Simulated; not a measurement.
# FH4IN2Zr: single points with varied inputs, part 2 of 2

Gaussian basis; the settings change from run to run.

## Step 9: HSE06/def2-mTZVPP

Options: D3(BJ) with three-body dispersion.

in.yaml

```yaml
crystal:
  periodic: [false, false, false]
  atoms:
    - {symbol: N, position_ang: [0.857896, 1.462047, -0.194860]}
    - {symbol: Zr, position_ang: [-0.197809, -0.197801, -0.604370]}
    - {symbol: N, position_ang: [-0.246847, -1.277990, 1.094509]}
    - {symbol: F, position_ang: [0.627238, -1.218314, -1.983621]}
    - {symbol: I, position_ang: [-2.784264, 0.496189, -1.258789]}
    - {symbol: H, position_ang: [1.760597, 1.712901, -0.576340]}
    - {symbol: H, position_ang: [0.511197, 2.235289, 0.359084]}
    - {symbol: H, position_ang: [0.062883, -0.984284, 2.010179]}
    - {symbol: H, position_ang: [-0.590882, -2.228038, 1.154218]}
basis:
  gaussian: {orbitals: def2-mTZVPP}
hamiltonian: {xc: {name: HSE06}, dispersion: d3bjatm}
```

Run with:

```console
dft run in.yaml --threads 2 --pin off --events-out ev --progress --plain --max-ram 32768MiB --backend cpu
```

The program printed:

```text
Functional definition: HSE06
  name "HSE06"
  cite "Heyd, Scuseria & Ernzerhof, J. Chem. Phys. 118, 8207 (2003) doi:10.1063/1.1564060"
  cite "Krukau, Vydrov, Izmaylov & Scuseria, J. Chem. Phys. 125, 224106 (2006) doi:10.1063/1.2404663"
  cite "Heyd & Scuseria, J. Chem. Phys. 120, 7274 (2004) doi:10.1063/1.1668634"
  cite "Ernzerhof & Perdew, J. Chem. Phys. 109, 3313 (1998) doi:10.1063/1.476928"
  cite "Perdew, Burke & Ernzerhof, Phys. Rev. Lett. 77, 3865 (1996) doi:10.1103/PhysRevLett.77.3865"
  parent pbe
  parameter a = 0.25
  parameter omega = 0.11/bohr
  # The whole range is PBE's own exchange, as in plane waves. The composition of these papers is wPBEh.
  exchange = pbe_x - a*pbe_x_sr(omega) + a*exact_x_sr(omega)
  correlation = pbe_c
1470 factors; their error is unknown
104 factors; integrals over basis functions are off by at most 9.0e-7 eV
mean field evaluation 1: about -15127.8795 eV, gradient 9.2e1 eV
mean field evaluation 2: about -15055.3187 eV, gradient 2.0e2 eV
mean field evaluation 4: about -15142.4501 eV, gradient 1.5e1 eV
mean field evaluation 8: about -15143.1828 eV, gradient 8.5e-2 eV
mean field evaluation 16: about -15143.4815 eV, gradient 5.1e-4 eV
mean field -15143.48145708 eV, -556.5126789272 hartree, gradient 6.4e-5 eV, S^2 0.000000; 0 other end points of the search recorded, 0 dependent functions left out
reference -15143.48152202 eV, -556.5126813137 hartree; 32, 32 occupied and 129, 129 virtual orbitals, 1470 factors
Total energy: -15143.66641856 eV, -556.5194761365 hartree
```

Run time: 12 s. Hardware: 2 threads, shared host.

## Step 10: LC-wPBE/def2-TZVPP

Set apart from the defaults: charge -1, multiplicity 2.

Edit in.yaml of step 9 so:

```diff
@@ -13,3 +13,6 @@
 basis:
-  gaussian: {orbitals: def2-mTZVPP}
-hamiltonian: {xc: {name: HSE06}, dispersion: d3bjatm}
+  gaussian: {orbitals: def2-TZVPP}
+total_charge: -1
+magnetization: {spin_polarized: true, initial_magnetization: 1}
+hamiltonian: {xc: {name: LC-wPBE}}
+output: {forces: true}
```

Launched as before.

The program printed:

```text
Functional definition: LC-wPBE
  name "LC-wPBE"
  cite "Vydrov & Scuseria, J. Chem. Phys. 125, 234109 (2006) doi:10.1063/1.2409292"
  cite "Heyd & Scuseria, J. Chem. Phys. 120, 7274 (2004) doi:10.1063/1.1668634"
  cite "Ernzerhof & Perdew, J. Chem. Phys. 109, 3313 (1998) doi:10.1063/1.476928"
  cite "Perdew, Burke & Ernzerhof, Phys. Rev. Lett. 77, 3865 (1996) doi:10.1103/PhysRevLett.77.3865"
  parent pbe
  parameter omega = 0.4/bohr
  exchange = pbe_x_sr(omega) + exact_x_lr(omega)
  correlation = pbe_c
1381 factors; their error is unknown
454 factors; integrals over basis functions are off by at most 1.3e-4 eV
mean field evaluation 1: about -15141.6671 eV, gradient 4.5e1 eV
mean field evaluation 2: about -15136.6276 eV, gradient 5.9e1 eV
mean field evaluation 4: about -15150.0240 eV, gradient 2.2e0 eV
mean field evaluation 8: about -15150.1045 eV, gradient 2.5e-1 eV
mean field evaluation 16: about -15150.3882 eV, gradient 6.1e0 eV
mean field evaluation 32: about -15150.6914 eV, gradient 1.5e0 eV
mean field -15150.70494805 eV, -556.7781373243 hartree, gradient 7.2e-6 eV, S^2 0.752905; 6 other end points of the search recorded, 0 dependent functions left out
the calculation of the forces begins
reference -15150.70494806 eV, -556.7781373247 hartree; 33, 32 occupied and 222, 223 virtual orbitals, 1381 factors
Total energy: -15150.70494806 eV, -556.7781373247 hartree
Atom 0 at     0.857896     1.462047    -0.194860 Å, force     0.483162     1.456081     0.609601 eV/Å
Atom 1 at    -0.197809    -0.197801    -0.604370 Å, force    -0.505121     0.411891    -0.526799 eV/Å
Atom 2 at    -0.246847    -1.277990     1.094509 Å, force     0.207781    -1.208429     1.767625 eV/Å
Atom 3 at     0.627238    -1.218314    -1.983621 Å, force     0.853958    -1.359139    -1.604172 eV/Å
Atom 4 at    -2.784264     0.496189    -1.258789 Å, force    -1.179427     0.432874    -0.417420 eV/Å
Atom 5 at     1.760597     1.712901    -0.576340 Å, force    -0.035060     0.037397     0.093639 eV/Å
Atom 6 at     0.511197     2.235289     0.359084 Å, force     0.206300     0.245302    -0.033092 eV/Å
Atom 7 at     0.062883    -0.984284     2.010179 Å, force     0.095382    -0.158542    -0.092854 eV/Å
Atom 8 at    -0.590882    -2.228038     1.154218 Å, force    -0.126974     0.142566     0.203471 eV/Å
Dipole moment:    -0.018334     0.104954     0.244136 e Å
```

It took 2.1 min on 2 threads, shared host; peak memory 1.1 GiB.

Largest force 2.269 eV/Å, ⟨S²⟩ 0.753.

## Step 11: The runs in one table

| level | charge | multiplicity | geometry | functions | energy (eV) | time |
| --- | --- | --- | --- | --- | --- | --- |
| wPBEh/def2-TZVPD | 0 | 1 | relaxed | 249 | -15147.314 | 27 s |
| CAM-B3LYP/def2-SVP | 0 | 1 | scaled, point charge | 119 | -15142.064 | 7 s |
| wB97/x2c-TZVPPall | 0 | 1 | shaken | 288 | -297347.837 | 60 s |
| RPBE/def2-SVPD | 0 | 1 | scaled | 164 | -15146.760 | 22 s |
| wPBEh/x2c-TZVPPall | 0 | 3 | relaxed | 288 | -297293.298 | 7.1 min |
| wB97/def2-mTZVP | 0 | 1 | shaken | 138 | -15143.948 | 14 s |
| PBEsol/def2-TZVPP | 1 | 2 | relaxed | 255 | -15108.735 | 70 s |
| HSE06/def2-mTZVPP | 0 | 1 | relaxed | 161 | -15143.666 | 12 s |
| LC-wPBE/def2-TZVPP | -1 | 2 | relaxed | 255 | -15150.705 | 2.1 min |

## Step 12: What came out

What follows sums up all 2 parts.

```
                                         quantity                        value
                                             runs                            9
                                         quickest      CAM-B3LYP/def2-SVP, 7 s
                                          slowest  wPBEh/x2c-TZVPPall, 7.1 min
spread of total energies, same state and geometry                       3.6 eV
```

What this shows: Run time spans a factor of 60, from CAM-B3LYP/def2-SVP to wPBEh/x2c-TZVPPall. The jobs differ in tasks and options as well as level. The totals spread over 4 eV; they can't be compared across methods or bases. At the PBE0-D4/def2-TZVP geometry and in the same state, runs without warnings or point charges leave forces up to 0.14 eV/Å (wPBEh/def2-TZVPD), against 7.9 eV/Å where the atoms were moved.
